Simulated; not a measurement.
# C4H6F2Si: a spread of methods and bases, part 2 of 2

Gaussian basis; the settings change from run to run. The steps go on from the part before.

**6. CAM-B3LYP/STO-3G**

Set apart from the defaults: charge +1, multiplicity 2, D3(BJ) with three-body dispersion.

in.yaml reads:

```yaml
crystal:
  periodic: [false, false, false]
  atoms:
    - {symbol: C, position_ang: [-0.318370, -2.570346, 0.530646]}
    - {symbol: C, position_ang: [0.279321, -1.555701, -0.089629]}
    - {symbol: Si, position_ang: [-0.559813, 0.053449, -0.397181]}
    - {symbol: F, position_ang: [-2.073734, -0.098774, 0.074544]}
    - {symbol: F, position_ang: [-0.584087, 0.359425, -1.960330]}
    - {symbol: C, position_ang: [0.210807, 1.501741, 0.437512]}
    - {symbol: C, position_ang: [0.734478, 2.523685, -0.235452]}
    - {symbol: H, position_ang: [-1.347377, -2.502191, 0.870799]}
    - {symbol: H, position_ang: [0.190214, -3.511078, 0.721589]}
    - {symbol: H, position_ang: [1.313462, -1.676740, -0.407868]}
    - {symbol: H, position_ang: [0.260609, 1.514597, 1.525042]}
    - {symbol: H, position_ang: [0.713830, 2.560337, -1.320547]}
    - {symbol: H, position_ang: [1.201160, 3.366996, 0.265673]}
basis:
  gaussian: {orbitals: STO-3G}
total_charge: 1
magnetization: {spin_polarized: true, initial_magnetization: 1}
hamiltonian: {xc: {name: CAM-B3LYP}, dispersion: d3bjatm}
output: {forces: true}
```

Started as:

```console
$ dft run in.yaml --threads 4 --pin off --events-out ev --progress --plain --max-ram 11315MiB
```

The program printed, cut to the lines that bear on the results:

```text
Functional definition: CAM-B3LYP
  name "CAM-B3LYP"
  cite "Yanai, Tew & Handy, Chem. Phys. Lett. 393, 51 (2004) doi:10.1016/j.cplett.2004.06.011"
  cite "Iikura, Tsuneda, Yanai & Hirao, J. Chem. Phys. 115, 3540 (2001) doi:10.1063/1.1383587"
  cite "Becke, Phys. Rev. A 38, 3098 (1988) doi:10.1103/PhysRevA.38.3098"
  cite "Lee, Yang & Parr, Phys. Rev. B 37, 785 (1988) doi:10.1103/PhysRevB.37.785"
  cite "Vosko, Wilk & Nusair, Can. J. Phys. 58, 1200 (1980) doi:10.1139/p80-159"
[...]
  # Exact exchange under (alpha + beta erf(omega r))/r, Becke's under what is left of 1/r.
[...]
599 factors; integrals over basis functions are off by at most 4.3e-5 eV
231 factors; integrals over basis functions are off by at most 2.2e-6 eV
[...]
mean field -17321.61833124 eV, -636.5577326586 hartree, gradient 5.3e-7 eV, S^2 0.756945; 6 other end points of the search recorded, 0 dependent functions left out
[...]
Atom 3 at    -2.073734    -0.098774     0.074544 Å, force    -1.489572    -0.164732     0.446694 eV/Å
Atom 4 at    -0.584087     0.359425    -1.960330 Å, force    -0.038253     0.317346    -1.530775 eV/Å
Atom 5 at     0.210807     1.501741     0.437512 Å, force     0.806057     1.211788     0.743173 eV/Å
Atom 6 at     0.734478     2.523685    -0.235452 Å, force    -0.315949    -0.778628    -0.501356 eV/Å
Atom 7 at    -1.347377    -2.502191     0.870799 Å, force    -0.533748    -0.115576     0.459366 eV/Å
Atom 8 at     0.190214    -3.511078     0.721589 Å, force     0.341154    -0.636062    -0.180601 eV/Å
Atom 9 at     1.313462    -1.676740    -0.407868 Å, force     0.485854     0.515312    -0.129495 eV/Å
Atom 10 at     0.260609     1.514597     1.525042 Å, force    -0.033452    -0.560690     0.450854 eV/Å
Atom 11 at     0.713830     2.560337    -1.320547 Å, force     0.274615     0.141323    -0.643425 eV/Å
Atom 12 at     1.201160     3.366996     0.265673 Å, force     0.024400     0.599542     0.439884 eV/Å
Dipole moment:     0.269724    -0.026971     0.191399 e Å
```

Run time: 3.6 s. Hardware: 4 threads of Arm Neoverse V2, shared host.

Largest force 1.634 eV/Å, ⟨S²⟩ 0.757.

**7. PBE/x2c-TZVPPall**

This run has atoms shaken by 0.08 Å.

in.yaml reads:

```yaml
crystal:
  periodic: [false, false, false]
  atoms:
    - {symbol: C, position_ang: [-0.211020, -2.549517, 0.505793]}
    - {symbol: C, position_ang: [0.263079, -1.499462, -0.066692]}
    - {symbol: Si, position_ang: [-0.568317, -0.007546, -0.435238]}
    - {symbol: F, position_ang: [-2.082219, -0.108313, -0.037180]}
    - {symbol: F, position_ang: [-0.365909, 0.363496, -2.024852]}
    - {symbol: C, position_ang: [0.257875, 1.532012, 0.442783]}
    - {symbol: C, position_ang: [0.689730, 2.486946, -0.222356]}
    - {symbol: H, position_ang: [-1.349982, -2.467959, 0.709938]}
    - {symbol: H, position_ang: [0.088797, -3.410658, 0.775941]}
    - {symbol: H, position_ang: [1.160821, -1.735142, -0.361604]}
    - {symbol: H, position_ang: [0.344931, 1.647372, 1.536307]}
    - {symbol: H, position_ang: [0.764847, 2.711554, -1.426695]}
    - {symbol: H, position_ang: [1.204964, 3.499104, 0.282204]}
basis:
  gaussian: {orbitals: x2c-TZVPPall}
hamiltonian: {xc: {name: PBE}}
output: {forces: true}
```

The command is unchanged.

The program printed, cut to the lines that bear on the results:

```text
Functional definition: PBE
  name "PBE"
  cite "Perdew, Burke & Ernzerhof, Phys. Rev. Lett. 77, 3865 (1996) doi:10.1103/PhysRevLett.77.3865"
  parent pbe
[...]
1688 factors; their error is unknown
[...]
mean field -17569.88563692 eV, -645.6813878604 hartree, gradient 2.9e-5 eV, S^2 0.000000; 0 other end points of the search recorded, 0 dependent functions left out
[...]
reference -17569.88568504 eV, -645.6813896289 hartree; 31, 31 occupied and 281, 281 virtual orbitals, 1688 factors
Total energy: -17569.88568504 eV, -645.6813896289 hartree
Relativity: scalar
Atom 0 at    -0.211020    -2.549517     0.505793 Å, force    -7.990825     4.128709     0.316164 eV/Å
Atom 1 at     0.263079    -1.499462    -0.066692 Å, force    -1.520549     0.311262     0.191439 eV/Å
Atom 2 at    -0.568317    -0.007546    -0.435238 Å, force     1.588327     3.472472    -0.693786 eV/Å
Atom 3 at    -2.082219    -0.108313    -0.037180 Å, force    -1.269145    -0.112210     0.107332 eV/Å
Atom 4 at    -0.365909     0.363496    -2.024852 Å, force    -0.456524    -0.397643     0.818674 eV/Å
Atom 5 at     0.257875     1.532012     0.442783 Å, force    -2.944059    -5.661680     2.944110 eV/Å
Atom 6 at     0.689730     2.486946    -0.222356 Å, force     4.275221     8.956542    -5.291375 eV/Å
Atom 7 at    -1.349982    -2.467959     0.709938 Å, force     1.354993    -0.344357     0.246272 eV/Å
Atom 8 at     0.088797    -3.410658     0.775941 Å, force     3.244211    -6.150513     1.548456 eV/Å
Atom 9 at     1.160821    -1.735142    -0.361604 Å, force     5.739686    -0.012644    -1.901531 eV/Å
Atom 10 at     0.344931     1.647372     1.536307 Å, force    -0.229011    -0.496999    -0.169860 eV/Å
Atom 11 at     0.764847     2.711554    -1.426695 Å, force    -0.540125    -1.195040     2.769517 eV/Å
Atom 12 at     1.204964     3.499104     0.282204 Å, force    -1.252200    -2.497899    -0.885412 eV/Å
Dipole moment:     0.236140    -0.247493     0.265416 e Å
```

It took 4 s on 4 threads of Arm Neoverse V2, shared host; peak memory 0.48 GiB.

Largest force 11.247 eV/Å, dipole 2.08 D.

**8. B2PLYP/def2-SVP**

in.yaml reads:

```yaml
crystal:
  periodic: [false, false, false]
  atoms:
    - {symbol: C, position_ang: [-0.318370, -2.570346, 0.530646]}
    - {symbol: C, position_ang: [0.279321, -1.555701, -0.089629]}
    - {symbol: Si, position_ang: [-0.559813, 0.053449, -0.397181]}
    - {symbol: F, position_ang: [-2.073734, -0.098774, 0.074544]}
    - {symbol: F, position_ang: [-0.584087, 0.359425, -1.960330]}
    - {symbol: C, position_ang: [0.210807, 1.501741, 0.437512]}
    - {symbol: C, position_ang: [0.734478, 2.523685, -0.235452]}
    - {symbol: H, position_ang: [-1.347377, -2.502191, 0.870799]}
    - {symbol: H, position_ang: [0.190214, -3.511078, 0.721589]}
    - {symbol: H, position_ang: [1.313462, -1.676740, -0.407868]}
    - {symbol: H, position_ang: [0.260609, 1.514597, 1.525042]}
    - {symbol: H, position_ang: [0.713830, 2.560337, -1.320547]}
    - {symbol: H, position_ang: [1.201160, 3.366996, 0.265673]}
basis:
  gaussian: {orbitals: def2-SVP}
hamiltonian: {xc: {name: B2PLYP}}
output: {forces: true}
```

Launched as before.

The program printed, cut to the lines that bear on the results:

```text
Functional definition: B2PLYP
  name "B2PLYP"
  cite "Grimme, J. Chem. Phys. 124, 034108 (2006) doi:10.1063/1.2148954"
  cite "Becke, Phys. Rev. A 38, 3098 (1988) doi:10.1103/PhysRevA.38.3098"
  cite "Lee, Yang & Parr, Phys. Rev. B 37, 785 (1988) doi:10.1103/PhysRevB.37.785"
[...]
1312 factors; integrals over basis functions are off by at most 1.7e-3 eV
[...]
mean field -17528.72168641 eV, -644.1686405812 hartree, gradient 6.1e-6 eV, S^2 0.000000; 0 other end points of the search recorded, 0 dependent functions left out
11 core orbitals not correlated: weight in the atoms' cores, before any rotation towards them, 1.000 or more for the frozen orbitals, at most 0.000 for the correlated occupied ones
reference -17528.72185789 eV, -644.1686468829 hartree; 20, 20 occupied and 101, 101 virtual orbitals, 1312 factors
second order -32.49897214 eV of doubles, -0.00000000 eV of singles
[...]
Atom 3 at    -2.073734    -0.098774     0.074544 Å, force    -1.107112    -0.132114     0.350282 eV/Å
Atom 4 at    -0.584087     0.359425    -1.960330 Å, force    -0.009939     0.243654    -1.143039 eV/Å
Atom 5 at     0.210807     1.501741     0.437512 Å, force    -0.205431    -0.471473     0.220882 eV/Å
Atom 6 at     0.734478     2.523685    -0.235452 Å, force     0.191765     0.403115    -0.243505 eV/Å
Atom 7 at    -1.347377    -2.502191     0.870799 Å, force    -0.269364     0.009674     0.086838 eV/Å
Atom 8 at     0.190214    -3.511078     0.721589 Å, force     0.122756    -0.246519     0.052815 eV/Å
Atom 9 at     1.313462    -1.676740    -0.407868 Å, force     0.259849    -0.043077    -0.076657 eV/Å
Atom 10 at     0.260609     1.514597     1.525042 Å, force     0.017288     0.015252     0.273446 eV/Å
Atom 11 at     0.713830     2.560337    -1.320547 Å, force    -0.006337     0.017805    -0.282614 eV/Å
Atom 12 at     1.201160     3.366996     0.265673 Å, force     0.121653     0.222085     0.120540 eV/Å
Dipole moment:     0.366413    -0.036639     0.259987 e Å
```

Run time: 6.5 s. Hardware: 4 threads of Arm Neoverse V2, shared host; peak memory 0.49 GiB.

Largest force 1.169 eV/Å, dipole 2.17 D.

**9. B3LYP5/def2-SVPD**

Set apart from the defaults: charge -1, multiplicity 2, a grid of angular degree 47.

Changes to in.yaml since step 8:

```diff
@@ -17,4 +17,6 @@
 basis:
-  gaussian: {orbitals: def2-SVP}
-hamiltonian: {xc: {name: B2PLYP}}
+  gaussian: {orbitals: def2-SVPD, final_grid: {core_spheres: 20, valence_spheres: 16, degree: 47}}
+total_charge: -1
+magnetization: {spin_polarized: true, initial_magnetization: 1}
+hamiltonian: {xc: {name: B3LYP5}}
 output: {forces: true}
```

The command is unchanged.

The program printed, cut to the lines that bear on the results:

```text
Functional definition: B3LYP5
  name "B3LYP5"
  cite "Stephens, Devlin, Chabalowski & Frisch, J. Phys. Chem. 98, 11623 (1994) doi:10.1021/j100096a001"
  cite "Becke, Phys. Rev. A 38, 3098 (1988) doi:10.1103/PhysRevA.38.3098"
  cite "Lee, Yang & Parr, Phys. Rev. B 37, 785 (1988) doi:10.1103/PhysRevB.37.785"
  cite "Vosko, Wilk & Nusair, Can. J. Phys. 58, 1200 (1980) doi:10.1139/p80-159"
[...]
1667 factors; their error is unknown
[...]
mean field -17544.20549710 eV, -644.7376601287 hartree, gradient 1.6e-5 eV, S^2 0.756232; 3 other end points of the search recorded, 0 dependent functions left out
[...]
reference -17544.20581471 eV, -644.7376718007 hartree; 32, 31 occupied and 166, 167 virtual orbitals, 1667 factors
Total energy: -17544.20581471 eV, -644.7376718007 hartree
Atom 0 at    -0.318370    -2.570346     0.530646 Å, force    -0.980681    -2.096830     1.302686 eV/Å
[...]
Atom 3 at    -2.073734    -0.098774     0.074544 Å, force    -2.284209    -0.322709     0.592135 eV/Å
Atom 4 at    -0.584087     0.359425    -1.960330 Å, force    -0.136473     0.564593    -2.309885 eV/Å
Atom 5 at     0.210807     1.501741     0.437512 Å, force    -1.563660    -2.218841     0.691215 eV/Å
Atom 6 at     0.734478     2.523685    -0.235452 Å, force     1.183425     2.076242    -1.158943 eV/Å
Atom 7 at    -1.347377    -2.502191     0.870799 Å, force    -0.283604    -0.103926     0.053357 eV/Å
Atom 8 at     0.190214    -3.511078     0.721589 Å, force     0.144217    -0.298993     0.233520 eV/Å
Atom 9 at     1.313462    -1.676740    -0.407868 Å, force     0.264947     0.036341    -0.175118 eV/Å
Atom 10 at     0.260609     1.514597     1.525042 Å, force    -0.083908    -0.054516     0.303728 eV/Å
Atom 11 at     0.713830     2.560337    -1.320547 Å, force    -0.027354     0.134940    -0.274117 eV/Å
Atom 12 at     1.201160     3.366996     0.265673 Å, force     0.304879     0.254113     0.085145 eV/Å
Dipole moment:    -0.064517     0.006497    -0.045755 e Å
```

Wall time 13 s (4 threads of Arm Neoverse V2, shared host); peak memory 0.86 GiB.

Largest force 3.720 eV/Å, ⟨S²⟩ 0.756.

**10. All runs side by side**

```csv
level,charge,multiplicity,geometry,functions,energy (eV),time
PBE0-DH/def2-SVPD,0,1,shaken,198,-17553.118,16 s
LC-wPBE/aug-cc-pVDZ,0,1,shaken,219,-17551.432,8 s
PBE0/STO-3G,0,1,relaxed,45,-17322.888,0.5 s
B3LYP5/ANO-RCC-VTZP,0,3,relaxed,298,-17577.960,6.3 min
CAM-B3LYP/STO-3G,1,2,relaxed,45,-17321.861,3.6 s
PBE/x2c-TZVPPall,0,1,shaken,312,-17569.886,4 s
B2PLYP/def2-SVP,0,1,relaxed,132,-17537.497,6.5 s
B3LYP5/def2-SVPD,-1,2,relaxed,198,-17544.206,13 s
```

**11. Summary of results**

The summary covers parts 1 to 2.

| quantity | value |
| --- | --- |
| runs | 8 |
| quickest | PBE0/STO-3G, 0.5 s |
| slowest | B3LYP5/ANO-RCC-VTZP, 6.3 min |
| spread of total energies, same state and geometry | 214.6 eV |
| dipole, same state and geometry | 0.94 to 2.17 D |

B3LYP5/ANO-RCC-VTZP took 760 times as long as PBE0/STO-3G. The jobs differ in tasks and options as well as level. The totals spread over 215 eV; they can't be compared across methods or bases. At the PBE0-D4/def2-TZVP geometry and in the same state, the sound runs without point charges leave forces up to 1.60 eV/Å (PBE0/STO-3G), against 11.2 eV/Å where the atoms were moved.
